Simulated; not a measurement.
# Ag: energy landscapes

Aim: for Ag, strain the cell along the Voigt pattern (1, 1, 0, 0, 0, 0) and follow an axial (c/a) deformation at fixed volume.

This is Ag in the hcp structure; at room conditions it is fcc.

Method: DFT PBEsol, scalar-relativistic, plane waves, PAW.


**1. The starting structure**

Symmetry: P6_3/mmc, No. 194, hexagonal system. Conventional cell: a = 2.867 Å, b = 2.867 Å, c = 4.691 Å, α = 90.00°, β = 90.00°, γ = 120.00°. Around Ag (site symmetry -6m2) lie 12 Ag at 2.87 Å.

Structure file:

```cif
data_structure
_symmetry_space_group_name_H-M 'P6_3/mmc'
_symmetry_Int_Tables_number 194
_cell_length_a 2.8671
_cell_length_b 2.8671
_cell_length_c 4.6907
_cell_angle_alpha 90.000
_cell_angle_beta 90.000
_cell_angle_gamma 120.000
_cell_volume 33.39
loop_
_atom_site_label
_atom_site_type_symbol
_atom_site_symmetry_multiplicity
_atom_site_Wyckoff_symbol
_atom_site_fract_x
_atom_site_fract_y
_atom_site_fract_z
_atom_site_occupancy
Ag1 Ag 2 c 0.33333 0.66667 0.25000 1
```

It is the result of an earlier relaxation at this level (volume 16.70 Å³/atom; gap on the mesh: none (metal)).

**2. Zero of energy**

Reference values: F = -15044.4876 eV; pressure -0.07 GPa; largest force 0.000 eV/Å; gap on the mesh none (metal). It was computed beforehand with the settings of the runs below.

**3. The scan: a strain scan**

The cell is strained by ε times the Voigt pattern (1, 1, 0, 0, 0, 0) (xx, yy, zz, yz, xz, xy; engineering shear), with fractional coordinates fixed (clamped ions). The stress on the pattern is the sum of the stress components weighted by it, tension positive.

**4. At ε = -0.0400**

Contents of input.yaml:

```yaml
crystal:
  lattice:
    - [2.7523801616, 0.0, 0.0]
    - [-1.3761900808, 2.3836311408, 0.0]
    - [0.0, 0.0, 4.6907149281]
  atoms:
    - { symbol: Ag, position: [0.3333333333, 0.6666666667, 0.25] }
    - { symbol: Ag, position: [0.6666666667, 0.3333333333, 0.75] }
basis:
  ecutwfc: 420
kpoints:
  mp_grid: { grid: [24, 24, 14] }
hamiltonian:
  xc: pbesol
scf:
  occupations: { method: gaussian, width: 0.15 }
output:
  forces: true
  stress: true
  eigenvalues: true
```

Launch:

```bash
dft run input.yaml --threads 1 --pin off --max-ram 2560MiB --backend cpu --events-out ev --progress --plain --runs-dir out
```

The log of the run (excerpt; [...] marks lines left out):

```text
Warning: RAYON_NUM_THREADS=1 ignored (pool sized by the plan → 1); use --threads N
[...]
Pseudopotentials: kind: paw
Pseudopotential: Ag, paw, valence charge 19, recommended cutoff 420 eV (normal), Ag.paw
Functional definition: PBEsol
[...]
Crystal: 2 atoms, lattice volume = 30.774 Å³
Basis set: ecut = 420 eV, 597 PW (Γ), exchange–correlation on 40×40×64 points (8 copies of the dense FFT grid, shifted against one another)
Bands: 23, of which v1, the nominal top of the filled ones, is band 19 counted from 1 (18 counted from 0)
Symmetry: 24 space group operations
Space group: P63/mmc (ITA 194), of the structure as read, at distance tolerance 3.1e-5 Å
k-points: 488 of 8064
[...]
SCF iter   1: F=—  HF=-15044.391059 eV  |F-HF|=—  |Δ(HF+E_count)|=         —  Δρ=1.06e-2  dr2=3.07e-2  ethr=1.77e-3  ⟨swp⟩=4.3  Hψ=40496  notcnv=0
[...]
SCF iter   6: F=-15044.382189 eV  HF=-15044.382189 eV  |F-HF|=9.40e-10  |Δ(HF+E_count)|=   3.25e-8  Δρ=5.01e-6  dr2=6.94e-9  ethr=2.63e-10  ⟨swp⟩=4.5  Hψ=37570  notcnv=0
[...]
SCF converged after 6 iterations
Free energy (F): -15044.382189 eV
[...]
E sigma→0 (E₀):  -15044.378414 eV
Entropy (-TS):   -0.007549 eV (-3.775 meV/atom)
Fermi energy:    19.660664 eV
[...]
--- Forces (eV/Å), atoms counted from 1 ---
  atom   1  Ag     0.00000000     0.00000000     0.00000000
  atom   2  Ag    -0.00000000    -0.00000000     0.00000000
[...]
--- Stress (GPa, compression-positive) ---
       14.606324      -0.000000       0.000000
       -0.000000      14.606324       0.000000
        0.000000       0.000000       7.916740
  P = ⅓ Tr σ = 12.3765 GPa (123.765 kbar)
--- Band table (eV; the first three rows and the last of 488) ---
  k-point 0: bands = ["-72.5006", "-72.4775", "-36.0930", "-35.8975", "-35.8975", "-35.8775", "-35.8694", "-35.8694", "10.9973", "12.4980", "14.2518", "14.5639", "14.5639", "14.8128", "14.8128", "15.4706", "15.4706", "16.5174", "16.5174", "18.5371", "23.2224", "35.6645", "36.5648"]
[...]
```

It took 31 s on 1 thread of Intel Xeon at 2.50GHz (Skylake/Cascade Lake), shared host; peak memory 0.53 GiB.

**5. Variant: occupations.method methfessel_paxton, occupations.width 0.3, dr2_threshold 1.0e-06**

input.yaml, as its differences from that of step 4:

```diff
@@ -15,6 +15,7 @@
 scf:
-  occupations: { method: gaussian, width: 0.15 }
+  occupations: { method: methfessel_paxton, width: 0.3 }
+  convergence: { dr2_threshold: 1.0e-06 }
 output:
   forces: true
+  eigenvalues: true
   stress: true
-  eigenvalues: true
```

Launch:

```bash
dft run input.yaml --threads 1 --pin off --max-ram 2560MiB --backend cpu --events-out ev --progress --plain --runs-dir out
```

The log of the run (excerpt; [...] marks lines left out):

```text
Warning: scf.convergence.dr2_threshold = 1e-6 eV is looser than this run's default, which is 1e-7 eV or tighter. The error in the forces grows as the threshold's square root, so leave the key out unless less accurate forces are enough
Warning: output.stress: scf.convergence.dr2_threshold = 1e-6 eV is looser than the 2e-10 eV advised for a printed stress (1e-10 eV for each atom of the cell: 2). What an SCF threshold leaves in a stress goes as its square root, and in the free energy as the threshold itself, and one [...]
Warning: RAYON_NUM_THREADS=1 ignored (pool sized by the plan → 1); use --threads N
[...]
[... 3 set-up lines as earlier in the session ...]
[...]
Crystal: 2 atoms, lattice volume = 30.774 Å³
Basis set: ecut = 420 eV, 597 PW (Γ), exchange–correlation on 40×40×64 points (8 copies of the dense FFT grid, shifted against one another)
Bands: 23, of which v1, the nominal top of the filled ones, is band 19 counted from 1 (18 counted from 0)
[... 2 set-up lines as earlier in the session ...]
k-points: 488 of 8064
[...]
SCF iter   1: F=—  HF=-15044.388484 eV  |F-HF|=—  |Δ(HF+E_count)|=         —  Δρ=1.06e-2  dr2=3.08e-2  ethr=1.77e-3  ⟨swp⟩=4.3  Hψ=39989  notcnv=0
[...]
SCF iter   5: F=-15044.379584 eV  HF=-15044.379584 eV  |F-HF|=1.35e-7  |Δ(HF+E_count)|=   2.54e-7  S|Δr|=    0.00e0  Δρ=3.16e-5  dr2=2.99e-7  ethr=2.63e-9  ⟨swp⟩=5.3  Hψ=45302  notcnv=0
[...]
SCF converged after 5 iterations
Stability not checked: this state was not tested for a lower state beside it, because cold or Methfessel-Paxton smearing, or corrected tetrahedra, fill the levels in a way that the test cannot read (fill_not_monotonic; see scf.lower_state_search)
Free energy (F): -15044.379584 eV
[...]
E sigma→0 (E₀):  -15044.378776 eV
Entropy (-TS):   -0.003229 eV (-1.615 meV/atom)
Fermi energy:    19.659384 eV
[...]
--- Forces (eV/Å), atoms counted from 1 ---
  atom   1  Ag     0.00000000     0.00000000     0.00000000
  atom   2  Ag    -0.00000000    -0.00000000     0.00000000
[...]
--- Stress (GPa, compression-positive) ---
       14.573568      -0.000000       0.000000
       -0.000000      14.573568       0.000000
        0.000000       0.000000       7.936244
  P = ⅓ Tr σ = 12.3611 GPa (123.611 kbar)
--- Band table (eV; the first three rows and the last of 488) ---
[... band rows left out ...]
[...]
```

Run time: 34 s. Hardware: 1 thread of Intel Xeon at 2.50GHz (Skylake/Cascade Lake), shared host; peak memory 0.53 GiB.

```csv
run,ending,energy change,pressure (GPa),gap (eV),force (eV/Å),cycles,time
step 4,converged,0,12.4,0.00,0.00,6,31 s
variant,converged,-0.2 meV/atom (σ→0),12.4,0.00,0.00,5,34 s
```

Changing the smearing and convergence setting leaves the energy as it was (-0.2 meV/atom). Cost: 5 SCF cycles against 6.

**6. ε = 0.0300**

input.yaml, as its differences from that of step 4:

```diff
@@ -2,4 +2,4 @@
   lattice:
-    - [2.7523801616, 0.0, 0.0]
-    - [-1.3761900808, 2.3836311408, 0.0]
+    - [2.9530745484, 0.0, 0.0]
+    - [-1.4765372742, 2.5574375782, 0.0]
     - [0.0, 0.0, 4.6907149281]
```

Launch:

```bash
dft run input.yaml --threads 1 --pin off --max-ram 2560MiB --backend cpu --events-out ev --progress --plain --runs-dir out
```

The log of the run (excerpt; [...] marks lines left out):

```text
[...]
SCF converged after 6 iterations
Free energy (F): -15044.439379 eV
[...]
E sigma→0 (E₀):  -15044.436094 eV
Entropy (-TS):   -0.006572 eV (-3.286 meV/atom)
Fermi energy:    16.342545 eV
[...]
--- Forces (eV/Å), atoms counted from 1 ---
  atom   1  Ag     0.00000000     0.00000000     0.00000000
  atom   2  Ag    -0.00000000    -0.00000000    -0.00000000
[...]
--- Stress (GPa, compression-positive) ---
       -6.813814      -0.000000       0.000000
       -0.000000      -6.813814      -0.000000
        0.000000      -0.000000      -3.892336
  P = ⅓ Tr σ = -5.8400 GPa (-58.400 kbar)
--- Band table (eV; the first three rows and the last of 488) ---
  k-point 0: bands = ["-75.4264", "-75.4101", "-39.0047", "-38.8776", "-38.8776", "-38.8520", "-38.8520", "-38.8503", "8.7518", "10.1886", "11.7922", "11.7922", "11.8129", "12.0417", "12.0417", "12.2568", "12.2568", "13.3171", "13.3171", "16.1612", "20.0616", "31.5120", "33.6163"]
[...]
```

Run time: 40 s. Hardware: 1 thread of Intel Xeon at 2.50GHz (Skylake/Cascade Lake), shared host; peak memory 0.56 GiB.

**7. Point ε = -0.0200**

input.yaml, as its differences from that of step 6:

```diff
@@ -2,4 +2,4 @@
   lattice:
-    - [2.9530745484, 0.0, 0.0]
-    - [-1.4765372742, 2.5574375782, 0.0]
+    - [2.8097214149, 0.0, 0.0]
+    - [-1.4048607074, 2.4332901229, 0.0]
     - [0.0, 0.0, 4.6907149281]
```

Launch:

```bash
dft run input.yaml --threads 1 --pin off --max-ram 2560MiB --backend cpu --events-out ev --progress --plain --runs-dir out
```

The log of the run (excerpt; [...] marks lines left out):

```text
[...]
SCF converged after 6 iterations
Free energy (F): -15044.464439 eV
[...]
E sigma→0 (E₀):  -15044.460999 eV
Entropy (-TS):   -0.006880 eV (-3.440 meV/atom)
Fermi energy:    18.623431 eV
[...]
--- Forces (eV/Å), atoms counted from 1 ---
  atom   1  Ag     0.00000000     0.00000000    -0.00000000
  atom   2  Ag    -0.00000000    -0.00000000     0.00000000
[...]
--- Stress (GPa, compression-positive) ---
        6.152175      -0.000000      -0.000000
       -0.000000       6.152175      -0.000000
       -0.000000      -0.000000       3.701776
  P = ⅓ Tr σ = 5.3354 GPa (53.354 kbar)
--- Band table (eV; the first three rows and the last of 488) ---
  k-point 0: bands = ["-73.4005", "-73.3795", "-36.9889", "-36.8172", "-36.8172", "-36.7929", "-36.7897", "-36.7897", "10.3002", "11.7942", "13.5132", "13.7156", "13.7156", "13.9658", "13.9658", "14.4744", "14.4744", "15.5287", "15.5287", "17.7999", "22.2404", "34.4106", "35.8039"]
[...]
```

It took 33 s on 1 thread of Intel Xeon at 2.50GHz (Skylake/Cascade Lake), shared host; peak memory 0.54 GiB.

**8. ε = 0.0100**

input.yaml, as its differences from that of step 7:

```diff
@@ -2,4 +2,4 @@
   lattice:
-    - [2.8097214149, 0.0, 0.0]
-    - [-1.4048607074, 2.4332901229, 0.0]
+    - [2.895733295, 0.0, 0.0]
+    - [-1.4478666475, 2.5077785961, 0.0]
     - [0.0, 0.0, 4.6907149281]
```

Launch:

```bash
dft run input.yaml --threads 1 --pin off --max-ram 2560MiB --backend cpu --events-out ev --progress --plain --runs-dir out
```

The log of the run (excerpt; [...] marks lines left out):

```text
Warning: RAYON_NUM_THREADS=1 ignored (pool sized by the plan → 1); use --threads N
[...]
[... 3 set-up lines as earlier in the session ...]
[...]
Crystal: 2 atoms, lattice volume = 34.063 Å³
Basis set: ecut = 420 eV, 663 PW (Γ), exchange–correlation on 40×40×64 points (8 copies of the dense FFT grid, shifted against one another)
Bands: 23, of which v1, the nominal top of the filled ones, is band 19 counted from 1 (18 counted from 0)
[... 1 set-up line as earlier in the session ...]
Space group: P63/mmc (ITA 194), of the structure as read, at distance tolerance 3.2e-5 Å
k-points: 488 of 8064
[...]
SCF iter   1: F=—  HF=-15044.489770 eV  |F-HF|=—  |Δ(HF+E_count)|=         —  Δρ=9.93e-3  dr2=3.10e-2  ethr=1.77e-3  ⟨swp⟩=4.3  Hψ=40480  notcnv=0
[...]
SCF iter   6: F=-15044.481181 eV  HF=-15044.481181 eV  |F-HF|=2.12e-9  |Δ(HF+E_count)|=   5.22e-8  Δρ=6.05e-6  dr2=1.24e-8  ethr=2.63e-10  ⟨swp⟩=4.8  Hψ=40479  notcnv=0
[...]
SCF converged after 6 iterations
Free energy (F): -15044.481181 eV
[...]
E sigma→0 (E₀):  -15044.478060 eV
Entropy (-TS):   -0.006241 eV (-3.121 meV/atom)
Fermi energy:    17.210499 eV
[...]
--- Forces (eV/Å), atoms counted from 1 ---
  atom   1  Ag    -0.00000000     0.00000000     0.00000000
  atom   2  Ag    -0.00000000    -0.00000000     0.00000000
[...]
--- Stress (GPa, compression-positive) ---
       -2.775996      -0.000000       0.000000
        0.000000      -2.775996       0.000000
        0.000000       0.000000      -1.275955
  P = ⅓ Tr σ = -2.2760 GPa (-22.760 kbar)
--- Band table (eV; the first three rows and the last of 488) ---
  k-point 0: bands = ["-74.6524", "-74.6343", "-38.2346", "-38.0919", "-38.0919", "-38.0655", "-38.0655", "-38.0646", "9.3403", "10.8060", "12.4690", "12.5293", "12.5293", "12.7798", "12.7798", "13.1001", "13.1001", "14.1600", "14.1600", "16.7842", "20.8887", "32.6330", "34.7265"]
[...]
```

Run time: 35 s. Hardware: 1 thread of Intel Xeon at 2.50GHz (Skylake/Cascade Lake), shared host; peak memory 0.55 GiB.

**9. ε = 0.0400**

input.yaml, as its differences from that of step 8:

```diff
@@ -2,4 +2,4 @@
   lattice:
-    - [2.895733295, 0.0, 0.0]
-    - [-1.4478666475, 2.5077785961, 0.0]
+    - [2.981745175, 0.0, 0.0]
+    - [-1.4908725875, 2.5822670692, 0.0]
     - [0.0, 0.0, 4.6907149281]
```

Launch:

```bash
dft run input.yaml --threads 1 --pin off --max-ram 2560MiB --backend cpu --events-out ev --progress --plain --runs-dir out
```

The log of the run (excerpt; [...] marks lines left out):

```text
Warning: RAYON_NUM_THREADS=1 ignored (pool sized by the plan → 1); use --threads N
[...]
[... 3 set-up lines as earlier in the session ...]
[...]
Crystal: 2 atoms, lattice volume = 36.117 Å³
Basis set: ecut = 420 eV, 687 PW (Γ), exchange–correlation on 40×40×64 points (8 copies of the dense FFT grid, shifted against one another)
Bands: 23, of which v1, the nominal top of the filled ones, is band 19 counted from 1 (18 counted from 0)
[... 1 set-up line as earlier in the session ...]
Space group: P63/mmc (ITA 194), of the structure as read, at distance tolerance 3.3e-5 Å
k-points: 488 of 8064
[...]
SCF iter   1: F=—  HF=-15044.415358 eV  |F-HF|=—  |Δ(HF+E_count)|=         —  Δρ=9.74e-3  dr2=3.23e-2  ethr=1.77e-3  ⟨swp⟩=4.4  Hψ=40534  notcnv=0
[...]
SCF iter   6: F=-15044.406561 eV  HF=-15044.406561 eV  |F-HF|=4.88e-9  |Δ(HF+E_count)|=   7.58e-8  Δρ=7.10e-6  dr2=1.98e-8  ethr=2.63e-10  ⟨swp⟩=5.3  Hψ=45586  notcnv=0
[...]
SCF converged after 6 iterations
Free energy (F): -15044.406561 eV
[...]
E sigma→0 (E₀):  -15044.403129 eV
Entropy (-TS):   -0.006863 eV (-3.432 meV/atom)
Fermi energy:    15.925685 eV
[...]
--- Forces (eV/Å), atoms counted from 1 ---
  atom   1  Ag     0.00000000    -0.00000000     0.00000000
  atom   2  Ag     0.00000000     0.00000000     0.00000000
[...]
--- Stress (GPa, compression-positive) ---
       -8.352559      -0.000000       0.000000
        0.000000      -8.352559       0.000000
        0.000000       0.000000      -5.068507
  P = ⅓ Tr σ = -7.2579 GPa (-72.579 kbar)
--- Band table (eV; the first three rows and the last of 488) ---
  k-point 0: bands = ["-75.7961", "-75.7806", "-39.3728", "-39.2522", "-39.2522", "-39.2270", "-39.2270", "-39.2257", "8.4717", "9.8915", "11.4392", "11.4392", "11.4962", "11.6879", "11.6879", "11.8554", "11.8554", "12.9149", "12.9149", "15.8645", "19.6687", "30.9702", "32.8296"]
[...]
```

Run time: 39 s. Hardware: 1 thread of Intel Xeon at 2.50GHz (Skylake/Cascade Lake), shared host; peak memory 0.56 GiB.

**10. Point ε = -0.0300**

input.yaml, as its differences from that of step 9:

```diff
@@ -2,4 +2,4 @@
   lattice:
-    - [2.981745175, 0.0, 0.0]
-    - [-1.4908725875, 2.5822670692, 0.0]
+    - [2.7810507883, 0.0, 0.0]
+    - [-1.3905253941, 2.4084606319, 0.0]
     - [0.0, 0.0, 4.6907149281]
```

Launch:

```bash
dft run input.yaml --threads 1 --pin off --max-ram 2560MiB --backend cpu --events-out ev --progress --plain --runs-dir out
```

The log of the run (excerpt; [...] marks lines left out):

```text
[...]
SCF converged after 6 iterations
Free energy (F): -15044.431636 eV
[...]
E sigma→0 (E₀):  -15044.428066 eV
Entropy (-TS):   -0.007141 eV (-3.570 meV/atom)
Fermi energy:    19.131772 eV
[...]
--- Forces (eV/Å), atoms counted from 1 ---
  atom   1  Ag     0.00000000     0.00000000     0.00000000
  atom   2  Ag    -0.00000000    -0.00000000     0.00000000
[...]
--- Stress (GPa, compression-positive) ---
       10.087604       0.000000       0.000000
        0.000000      10.087604       0.000000
        0.000000       0.000000       5.708241
  P = ⅓ Tr σ = 8.6278 GPa (86.278 kbar)
--- Band table (eV; the first three rows and the last of 488) ---
  k-point 0: bands = ["-72.9573", "-72.9353", "-36.5478", "-36.3647", "-36.3647", "-36.3422", "-36.3369", "-36.3369", "10.6427", "12.1414", "13.8781", "14.1338", "14.1338", "14.3835", "14.3835", "14.9640", "14.9640", "16.0150", "16.0150", "18.1621", "22.7229", "35.0304", "36.1803"]
[...]
```

It took 33 s on 1 thread of Intel Xeon at 2.50GHz (Skylake/Cascade Lake), shared host; peak memory 0.54 GiB.

**11. Point ε = 0.0200**

input.yaml, as its differences from that of step 10:

```diff
@@ -2,4 +2,4 @@
   lattice:
-    - [2.7810507883, 0.0, 0.0]
-    - [-1.3905253941, 2.4084606319, 0.0]
+    - [2.9244039217, 0.0, 0.0]
+    - [-1.4622019608, 2.5326080871, 0.0]
     - [0.0, 0.0, 4.6907149281]
```

Launch:

```bash
dft run input.yaml --threads 1 --pin off --max-ram 2560MiB --backend cpu --events-out ev --progress --plain --runs-dir out
```

The log of the run (excerpt; [...] marks lines left out):

```text
Warning: RAYON_NUM_THREADS=1 ignored (pool sized by the plan → 1); use --threads N
[...]
[... 3 set-up lines as earlier in the session ...]
[...]
Crystal: 2 atoms, lattice volume = 34.741 Å³
Basis set: ecut = 420 eV, 687 PW (Γ), exchange–correlation on 40×40×64 points (8 copies of the dense FFT grid, shifted against one another)
Bands: 23, of which v1, the nominal top of the filled ones, is band 19 counted from 1 (18 counted from 0)
[... 2 set-up lines as earlier in the session ...]
k-points: 488 of 8064
[...]
SCF iter   1: F=—  HF=-15044.473324 eV  |F-HF|=—  |Δ(HF+E_count)|=         —  Δρ=9.86e-3  dr2=3.14e-2  ethr=1.77e-3  ⟨swp⟩=4.3  Hψ=40482  notcnv=0
[...]
SCF iter   6: F=-15044.464669 eV  HF=-15044.464669 eV  |F-HF|=2.97e-9  |Δ(HF+E_count)|=   6.50e-8  Δρ=6.56e-6  dr2=1.53e-8  ethr=2.63e-10  ⟨swp⟩=5.1  Hψ=43608  notcnv=0
[...]
SCF converged after 6 iterations
Free energy (F): -15044.464669 eV
[...]
E sigma→0 (E₀):  -15044.461520 eV
Entropy (-TS):   -0.006299 eV (-3.149 meV/atom)
Fermi energy:    16.770238 eV
[...]
--- Forces (eV/Å), atoms counted from 1 ---
  atom   1  Ag    -0.00000000     0.00000000     0.00000000
  atom   2  Ag     0.00000000    -0.00000000     0.00000000
[...]
--- Stress (GPa, compression-positive) ---
       -4.967707      -0.000000       0.000000
       -0.000000      -4.967707       0.000000
        0.000000       0.000000      -2.633155
  P = ⅓ Tr σ = -4.1895 GPa (-41.895 kbar)
--- Band table (eV; the first three rows and the last of 488) ---
  k-point 0: bands = ["-75.0453", "-75.0281", "-38.6254", "-38.4910", "-38.4910", "-38.4650", "-38.4650", "-38.4634", "9.0412", "10.4933", "12.1371", "12.1555", "12.1555", "12.4055", "12.4055", "12.6715", "12.6715", "13.7319", "13.7319", "16.4676", "20.4681", "32.0660", "34.2938"]
[...]
```

It took 38 s on 1 thread of Intel Xeon at 2.50GHz (Skylake/Cascade Lake), shared host; peak memory 0.56 GiB.

**12. Results of the scan**

All points in order; energies are free energies above the reference cell:

```csv
ε,ΔE (meV/atom),stress on the pattern (GPa),pressure (GPa)
-0.0400,52.7,-29.21,12.4
-0.0300,28.0,-20.18,8.6
-0.0200,11.6,-12.30,5.3
0.0000,0.0,0.44,-0.1
0.0100,3.2,5.55,-2.3
0.0200,11.5,9.94,-4.2
0.0300,24.1,13.63,-5.8
0.0400,40.5,16.71,-7.3
```

**13. The undisturbed cell**

input.yaml, as its differences from that of step 11:

```diff
@@ -2,4 +2,4 @@
   lattice:
-    - [2.9244039217, 0.0, 0.0]
-    - [-1.4622019608, 2.5326080871, 0.0]
+    - [2.8670626683, 0.0, 0.0]
+    - [-1.4335313341, 2.482949105, 0.0]
     - [0.0, 0.0, 4.6907149281]
```

Launch:

```bash
dft run input.yaml --threads 1 --pin off --max-ram 2560MiB --backend cpu --events-out ev --progress --plain --runs-dir out
```

The log of the run (excerpt; [...] marks lines left out):

```text
Warning: RAYON_NUM_THREADS=1 ignored (pool sized by the plan → 1); use --threads N
[...]
[... 3 set-up lines as earlier in the session ...]
[...]
Crystal: 2 atoms, lattice volume = 33.392 Å³
Basis set: ecut = 420 eV, 663 PW (Γ), exchange–correlation on 40×40×64 points (8 copies of the dense FFT grid, shifted against one another)
Bands: 23, of which v1, the nominal top of the filled ones, is band 19 counted from 1 (18 counted from 0)
[... 2 set-up lines as earlier in the session ...]
k-points: 488 of 8064
[...]
SCF iter   1: F=—  HF=-15044.496152 eV  |F-HF|=—  |Δ(HF+E_count)|=         —  Δρ=1.00e-2  dr2=3.06e-2  ethr=1.77e-3  ⟨swp⟩=4.3  Hψ=40423  notcnv=0
[...]
SCF iter   6: F=-15044.487590 eV  HF=-15044.487590 eV  |F-HF|=1.58e-9  |Δ(HF+E_count)|=   3.79e-8  Δρ=5.58e-6  dr2=1.01e-8  ethr=2.63e-10  ⟨swp⟩=4.6  Hψ=38450  notcnv=0
[...]
SCF converged after 6 iterations
Free energy (F): -15044.487590 eV
[...]
E sigma→0 (E₀):  -15044.484393 eV
Entropy (-TS):   -0.006394 eV (-3.197 meV/atom)
Fermi energy:    17.664807 eV
[...]
--- Forces (eV/Å), atoms counted from 1 ---
  atom   1  Ag     0.00000000    -0.00000000     0.00000000
  atom   2  Ag     0.00000000     0.00000000     0.00000000
[...]
--- Stress (GPa, compression-positive) ---
       -0.218360       0.000000       0.000000
        0.000000      -0.218360       0.000000
        0.000000       0.000000       0.217071
  P = ⅓ Tr σ = -0.0732 GPa (-0.732 kbar)
--- Band table (eV; the first three rows and the last of 488) ---
  k-point 0: bands = ["-74.2475", "-74.2285", "-37.8319", "-37.6802", "-37.6802", "-37.6536", "-37.6534", "-37.6534", "9.6495", "11.1269", "12.8089", "12.9138", "12.9138", "13.1644", "13.1644", "13.5431", "13.5431", "14.6018", "14.6018", "17.1114", "21.3239", "33.2120", "35.0784"]
[...]
```

Wall time 33 s (1 thread of Intel Xeon at 2.50GHz (Skylake/Cascade Lake), shared host); peak memory 0.55 GiB.

The reference gives a free energy of -15044.4876 eV, pressure -0.07 GPa, largest force 0.000 eV/Å and gap on the mesh none (metal).

**14. Setting up an axial (c/a) deformation path**

At fixed volume and fractional coordinates, lengths along (0.000, 0.000, 1.000) are scaled against those across it; ρ is that ratio over its starting value.

(Part 1 of 2 ends here.)
